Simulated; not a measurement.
Runs of the program on IrRu. It takes space group R-3m (No. 166, trigonal). Conventional cell: a = 2.696 Å, b = 2.696 Å, c = 13.277 Å, α = 90.00°, β = 90.00°, γ = 120.00°. Ir (site symmetry -3m) has 6 Ir at 2.70 Å and 6 Ru at 2.71 Å as nearest neighbours. Ru (site symmetry -3m) has 6 Ru at 2.70 Å and 6 Ir at 2.71 Å as nearest neighbours. The cell comes from a database or a generator and needn't be the stable form of this composition.

```tsv
task	level	potentials or basis	cutoff (eV)	basis error allowed	pressure (GPa)	V0 of scaled cells (Å³/atom)	B0 (GPa)
band structure	LDA	all-electron LAPW, scalar-relativistic	288	0.001 eV/atom	-12.0	-	-
equation of state	PBEsol	all-electron LAPW, scalar-relativistic	-	0.001 eV/atom	-	13.69	367
band structure	PBEsol	all-electron LAPW, non-relativistic	286	0.001 eV/atom	17.2	-	-
band structure	PBEsol	all-electron LAPW, inner shells corrected to Dirac's equation	288	0.001 eV/atom	-6.1	-	-
equation of state	PBEsol	all-electron LAPW, scalar-relativistic	-	0.0005 eV/atom	-	13.69	367
equation of state	r2SCAN	all-electron LAPW, scalar-relativistic	-	0.001 eV/atom	-	13.86	(c)
equation of state	LDA	all-electron LAPW, scalar-relativistic	-	0.001 eV/atom	-	13.47	(b)
band structure	PBEsol	all-electron PAW datasets made for the crystal	300	-	-6.2	-	-
single point	PBEsol	all-electron LAPW, scalar-relativistic	288	0.001 eV/atom	-6.2	-	-
band structure	r2SCAN	all-electron LAPW, scalar-relativistic	288	0.001 eV/atom	(a)	-	-
```

Alike in all rows: no spin polarisation; cell as given; k mesh 11 × 11 × 11; smearing fermi-dirac 0.05 eV.

Question: Estimate the missing entries.

Answer: (a) -1.8; (b) 387; (c) 357.

Caveats: the cell was scaled at fixed shape and fractional positions, which overstates the stiffness of a crystal with free parameters, most of all of layers and chains (some runs); relativity is left out, which matters for the heavier elements (some runs).

Not every run made on this cell is shown here.

Wall-clock times with 2 atoms in the input: r2SCAN band structure, 27 s; PBEsol band structure (3 runs), 29 to 78 s each; PBEsol single point, 86 s; LDA band structure, 87 s; PBEsol equation of state (2 runs), 10 to 11 min each; LDA equation of state, 11 min; r2SCAN equation of state, 12 min. They ran on one thread of various AMD EPYC, Arm Neoverse and Intel Xeon processors. The times give a sense of scale, and aren't a controlled comparison. The hosts were shared, and the program was a development build.
